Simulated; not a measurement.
# InH₃ (triplet): one geometry, many settings at distance In1–H2 = 1.760 Å

Aim: run InH₃ (triplet) at one geometry under a spread of methods and options, and see what each costs and gives.

Program: an electronic-structure code, Gaussian basis. Level of theory: the settings change from run to run. These are calculated values, not measurements.

32 further runs of the same task are left out: 6 for a known fault of the program, 20 that didn't finish, 6 set aside as unsound or not needed.

## (1) What is computed

The geometry derives from a PBE0/def2-TZVP stationary point (not a proven minimum). One bond is set to the value named and the two fragments are kept rigid. No spin-orbit coupling is included. Elements past krypton take def2 core potentials.

4 atoms, charge 0, spin multiplicity 3.

Atoms are counted from 1 here; the program's logs count them from 0.

Bond lengths: In1–H2 1.760 Å, H3–H4 0.769 Å.

## (2) MP2 on UHF/def2-SVP

Input file in.yaml:

```yaml
crystal:
  periodic: [false, false, false]
  atoms:
    - {symbol: In, position_ang: [0.000000, 0.017034, -0.038458]}
    - {symbol: H, position_ang: [0.000000, -1.726316, -0.276632]}
    - {symbol: H, position_ang: [0.384545, -0.107040, 2.328746]}
    - {symbol: H, position_ang: [-0.384545, -0.107040, 2.328746]}
basis:
  gaussian: {orbitals: def2-SVP}
magnetization: {spin_polarized: true, initial_magnetization: 2}
correlation: {method: mp2, electrons: outside_noble_gas}
```

Run with:

```bash
$ dft run in.yaml --threads 1 --pin off --events-out ev --progress --plain --max-ram 2393MiB
```

The program printed:

```text
Functional definition: HF
  name "HF"
  cite "Fock, Z. Phys. 61, 126 (1930) doi:10.1007/BF01340294"
  parent pbe
  exchange = exact_x
  correlation = 0
494 factors; integrals over basis functions are off by at most 5.5e-4 eV
mean field evaluation 1: about -5192.3000 eV, gradient 6.6e0 eV
mean field evaluation 2: about -5192.3057 eV, gradient 6.6e0 eV
mean field evaluation 4: about -5193.1780 eV, gradient 9.8e-1 eV
mean field evaluation 8: about -5193.2159 eV, gradient 2.0e-2 eV
mean field evaluation 16: about -5193.2137 eV, gradient 2.7e-1 eV
mean field -5193.21593068 eV, -190.8471653643 hartree, gradient 6.9e-7 eV, S^2 2.014194; 2 other end points of the search recorded, 0 dependent functions left out
9 core orbitals not correlated: weight in the atoms' cores, before any rotation towards them, 0.997 or more for the frozen orbitals, at most 0.003 for the correlated occupied ones
reference -5193.21593068 eV, -190.8471653643 hartree; 4, 2 occupied and 28, 30 virtual orbitals, 494 factors
second order -1.64694628 eV of doubles, -0.00000000 eV of singles
Total energy: -5194.86287696 eV, -190.9076895238 hartree
```

Wall time 1.8 s (1 thread of AMD EPYC, shared host).

From the report: ⟨S²⟩ of the determinant 2.014 (pure triplet: 2.00).

## (3) BCCD(T) on UHF/def2-TZVP

in.yaml, as its differences from that of step 2:

```diff
@@ -8,4 +8,6 @@
 basis:
-  gaussian: {orbitals: def2-SVP}
+  gaussian: {orbitals: def2-TZVP}
 magnetization: {spin_polarized: true, initial_magnetization: 2}
-correlation: {method: mp2, electrons: outside_noble_gas}
+hamiltonian: {pseudopotentials: {relativity: scalar}}
+correlation: {method: bccd_t, electrons: outside_noble_gas}
+accuracy: high
```

Launched as before.

The program printed, shortened:

```text
Functional definition: HF
  name "HF"
  cite "Fock, Z. Phys. 61, 126 (1930) doi:10.1007/BF01340294"
  parent pbe
[...]
1317 factors; integrals over basis functions are off by at most 3.3e-9 eV
[...]
mean field -5193.46614430 eV, -190.8563605452 hartree, gradient 2.4e-8 eV, S^2 2.015278; 3 other end points of the search recorded, 0 dependent functions left out
determinant -5193.46614430 eV, -190.8563605452 hartree, with singles and doubles -5195.90647703 eV, -190.9460411190 hartree
determinant -5192.24328771 eV, -190.8114213944 hartree, with singles and doubles -5194.73510748 eV, -190.9029940819 hartree
9 core orbitals not correlated: weight in the atoms' cores, before any rotation towards them, 0.996 or more for the frozen orbitals, at most 0.003 for the correlated occupied ones
reference -5193.46614430 eV, -190.8563605452 hartree; 4, 2 occupied and 55, 57 virtual orbitals, 1317 factors
second order -1.83103469 eV of doubles, -0.00000000 eV of singles
cycle   1  -2.38909095 eV  change   -1.9e-1 eV  update   2.1e-2
[...]
cycle  22  -2.40015775 eV  change  -9.8e-11 eV  update  4.3e-10
perturbative correction -0.04229946 eV, -0.0015544765 hartree
Total energy: -5195.90860151 eV, -190.9461191921 hartree
Relativity: scalar
```

Run time: 23 s. Hardware: 1 thread of AMD EPYC, shared host; peak memory 0.46 GiB.

From the report: ⟨S²⟩ of the determinant 2.015 (pure triplet: 2.00); correlation -2.4425 eV; largest double amplitude 0.05.

## (4) BCCD/def2-SVP

in.yaml, as its differences from that of step 3:

```diff
@@ -8,6 +8,7 @@
 basis:
-  gaussian: {orbitals: def2-TZVP}
+  gaussian: {orbitals: def2-SVP}
 magnetization: {spin_polarized: true, initial_magnetization: 2}
-hamiltonian: {pseudopotentials: {relativity: scalar}}
-correlation: {method: bccd_t, electrons: outside_noble_gas}
-accuracy: high
+hamiltonian: {xc: {name: PBE}}
+correlation: {method: bccd, electrons: all}
+scf: {omitted_lower_state_checks: [cluster_reference]}
+output: {forces: true}
```

The command is unchanged.

The program printed, shortened:

```text
Functional definition: PBE
  name "PBE"
  cite "Perdew, Burke & Ernzerhof, Phys. Rev. Lett. 77, 3865 (1996) doi:10.1103/PhysRevLett.77.3865"
  parent pbe
[...]
494 factors; integrals over basis functions are off by at most 5.5e-4 eV
[...]
mean field -5219.07155798 eV, -191.7973421422 hartree, gradient 9.5e-6 eV, S^2 2.003641; 0 other end points of the search recorded, 0 dependent functions left out
reference -5192.61518439 eV, -190.8250883454 hartree; 13, 11 occupied and 28, 30 virtual orbitals, 494 factors
second order -3.12673995 eV of doubles, -0.39564473 eV of singles
cycle   1  -3.79545590 eV  change   -2.8e-1 eV  update   6.7e-2
[...]
cycle  13  -3.98582162 eV  change    7.9e-7 eV  update   5.3e-7
[...]
Total energy: -5196.60100601 eV, -190.9715645883 hartree
Atom 0 at     0.000000     0.017034    -0.038458 Å, force     0.000000    -0.029223    -0.165344 eV/Å
Atom 1 at     0.000000    -1.726316    -0.276632 Å, force    -0.000000     0.045301     0.017497 eV/Å
Atom 2 at     0.384545    -0.107040     2.328746 Å, force     0.113370    -0.008039     0.073923 eV/Å
Atom 3 at    -0.384545    -0.107040     2.328746 Å, force    -0.113370    -0.008039     0.073923 eV/Å
Dipole moment:     0.000000     0.107395     0.155252 e Å
Checks for a lower state left out: cluster_reference
```

Run time: 25 s. Hardware: 1 thread of AMD EPYC, shared host; peak memory 0.25 GiB.

From the report: ⟨S²⟩ of the determinant 2.004 (pure triplet: 2.00); correlation -3.9858 eV; largest double amplitude 0.06.

## (5) CASSCF(2,4)/def2-SVP

Input file in.yaml:

```yaml
crystal:
  periodic: [false, false, false]
  atoms:
    - {symbol: In, position_ang: [0.000000, 0.017034, -0.038458]}
    - {symbol: H, position_ang: [0.000000, -1.726316, -0.276632]}
    - {symbol: H, position_ang: [0.384545, -0.107040, 2.328746]}
    - {symbol: H, position_ang: [-0.384545, -0.107040, 2.328746]}
basis:
  gaussian: {orbitals: def2-SVP}
magnetization: {spin_polarized: false, initial_magnetization: 2}
correlation: {active_space: {window: {electrons: 2, orbitals: 4}, states: [{multiplicity: 3, weights: [1, 0.5, 1, 1]}], root: 2}}
accuracy: high
output: {forces: true}
```

Same command.

The program printed, shortened:

```text
Functional definition: HF
  name "HF"
  cite "Fock, Z. Phys. 61, 126 (1930) doi:10.1007/BF01340294"
  parent pbe
[...]
966 factors; integrals over basis functions are off by at most 2.1e-9 eV
[...]
mean field -5193.13146246 eV, -190.8440612145 hartree, gradient 2.3e-8 eV, S^2 2.000000; 2 other end points of the search recorded, 0 dependent functions left out
reference -5193.13146246 eV, -190.8440612145 hartree; 13, 11 occupied and 28, 30 virtual orbitals, 966 factors
state -5193.06754223 eV, -190.8417121892 hartree
state -5191.78639086 eV, -190.7946307450 hartree
state -5189.08170287 eV, -190.6952352946 hartree
state -5188.27599992 eV, -190.6656262572 hartree
[...]
Total energy: -5189.08170287 eV, -190.6952352946 hartree
Atom 0 at     0.000000     0.017034    -0.038458 Å, force    -0.000000     2.409909    -0.037822 eV/Å
Atom 1 at     0.000000    -1.726316    -0.276632 Å, force     0.000000    -2.698470    -0.821653 eV/Å
Atom 2 at     0.384545    -0.107040     2.328746 Å, force    -0.813150     0.144281     0.429737 eV/Å
Atom 3 at    -0.384545    -0.107040     2.328746 Å, force     0.813150     0.144281     0.429737 eV/Å
Dipole moment:     0.000000    -0.117581     0.206235 e Å
```

Wall time 7 s (1 thread of AMD EPYC, shared host).

From the report: 16 determinants; active occupations (of the averaged states) 0.71, 0.57, 0.43, 0.29.

## (6) BCCD(T) on ROHF/def2-SVP

in.yaml, as its differences from that of step 5:

```diff
@@ -10,4 +10,3 @@
 magnetization: {spin_polarized: false, initial_magnetization: 2}
-correlation: {active_space: {window: {electrons: 2, orbitals: 4}, states: [{multiplicity: 3, weights: [1, 0.5, 1, 1]}], root: 2}}
-accuracy: high
+correlation: {method: bccd_t, electrons: all}
 output: {forces: true}
```

The command is unchanged.

The program printed, shortened:

```text
Functional definition: HF
  name "HF"
  cite "Fock, Z. Phys. 61, 126 (1930) doi:10.1007/BF01340294"
  parent pbe
[...]
494 factors; integrals over basis functions are off by at most 5.5e-4 eV
[...]
mean field -5193.13140752 eV, -190.8440591954 hartree, gradient 6.0e-6 eV, S^2 2.000000; 3 other end points of the search recorded, 0 dependent functions left out
[...]
determinant -5193.13140752 eV, -190.8440591954 hartree, with singles and doubles -5196.60696519 eV, -190.9717835840 hartree
determinant -5191.87236764 eV, -190.7977903332 hartree, with singles and doubles -5195.38703463 eV, -190.9269519630 hartree
reference -5193.13140752 eV, -190.8440591954 hartree; 13, 11 occupied and 28, 30 virtual orbitals, 494 factors
second order -2.80627070 eV of doubles, -0.04402256 eV of singles
cycle   1  -3.47292847 eV  change    2.6e-3 eV  update   7.9e-3
[...]
cycle  11  -3.46959871 eV  change   -1.3e-7 eV  update   4.0e-7
perturbative correction -0.09148954 eV, -0.0033621784 hartree
[...]
Total energy: -5196.69249577 eV, -190.9749267747 hartree
Atom 0 at     0.000000     0.017034    -0.038458 Å, force     0.000000    -0.010470    -0.147168 eV/Å
Atom 1 at     0.000000    -1.726316    -0.276632 Å, force    -0.000000     0.026154     0.015499 eV/Å
Atom 2 at     0.384545    -0.107040     2.328746 Å, force     0.136997    -0.007842     0.065834 eV/Å
Atom 3 at    -0.384545    -0.107040     2.328746 Å, force    -0.136997    -0.007842     0.065834 eV/Å
Dipole moment:     0.000000     0.101818     0.153048 e Å
```

Run time: 40 s. Hardware: 1 thread of AMD EPYC, shared host; peak memory 0.27 GiB.

From the report: correlation -3.5611 eV; largest double amplitude 0.06.

## (7) NEVPT2(4,10)/def2-SVP

in.yaml, as its differences from that of step 6:

```diff
@@ -10,3 +10,3 @@
 magnetization: {spin_polarized: false, initial_magnetization: 2}
-correlation: {method: bccd_t, electrons: all}
+correlation: {method: sc_nevpt2, electrons: outside_noble_gas, active_space: {window: {electrons: 4, orbitals: 10}}}
 output: {forces: true}
```

Launched as before.

The program printed, shortened:

```text
Functional definition: HF
  name "HF"
  cite "Fock, Z. Phys. 61, 126 (1930) doi:10.1007/BF01340294"
  parent pbe
[...]
494 factors; integrals over basis functions are off by at most 5.5e-4 eV
[...]
mean field -5193.13140752 eV, -190.8440591954 hartree, gradient 6.0e-6 eV, S^2 2.000000; 2 other end points of the search recorded, 0 dependent functions left out
reference -5193.13140752 eV, -190.8440591954 hartree; 13, 11 occupied and 28, 30 virtual orbitals, 494 factors
state -5194.18982912 eV, -190.8829554720 hartree
state -5194.18982912 eV, -190.8829554720 hartree; corrected -5195.12545209 eV, -190.9173389817 hartree
[...]
Total energy: -5195.12545209 eV, -190.9173389817 hartree
Atom 0 at     0.000000     0.017034    -0.038458 Å, force     0.000000     0.197256    -0.227210 eV/Å
Atom 1 at     0.000000    -1.726316    -0.276632 Å, force    -0.000000    -0.173700    -0.008522 eV/Å
Atom 2 at     0.384545    -0.107040     2.328746 Å, force    -0.174265    -0.011778     0.117866 eV/Å
Atom 3 at    -0.384545    -0.107040     2.328746 Å, force     0.174265    -0.011778     0.117866 eV/Å
Dipole moment:     0.000000     0.114328     0.155464 e Å
```

It took 20 s on 1 thread of AMD EPYC, shared host.

From the report: 1,008 determinants; active occupations 1.95, 1.00, 0.99, 0.03, 0.01, 0.01, 0.01, 0.00, 0.00, 0.00.

## (8) All runs side by side

Where basis and cores are those of an earlier FCI/def2-SVP run (-5195.4465 eV), and the state is the same kind, the miss against it is given.

```
                                              level         correlated  functions  energy (eV)  from FCI (meV)   time
                                MP2 on UHF/def2-SVP  outside noble gas         41   -5194.8629           583.6  1.8 s
          BCCD(T) on UHF/def2-TZVP (relativity set)  outside noble gas         68   -5195.9086                   23 s
                    BCCD/def2-SVP (on PBE orbitals)                all         41   -5196.6010                   25 s
CASSCF(2,4)/def2-SVP (excited root 2 of an average)                            41   -5189.0817                    7 s
                           BCCD(T) on ROHF/def2-SVP                all         41   -5196.6925                   40 s
                              NEVPT2(4,10)/def2-SVP  outside noble gas         41   -5195.1255           321.0   20 s
```

## (9) Summary of results

| quantity | value |
| --- | --- |
| runs | 6 |
| quickest | MP2 on UHF/def2-SVP, 1.8 s |
| slowest | BCCD(T) on ROHF/def2-SVP, 40 s |

What this shows: Total energies in different bases, with other cores or another treatment of relativity can't be set against each other. BCCD(T) on ROHF/def2-SVP took 22 times as long as MP2 on UHF/def2-SVP; the jobs differ in more than the method. Among the correlated runs with a miss given, it spans +321 to +584 meV.
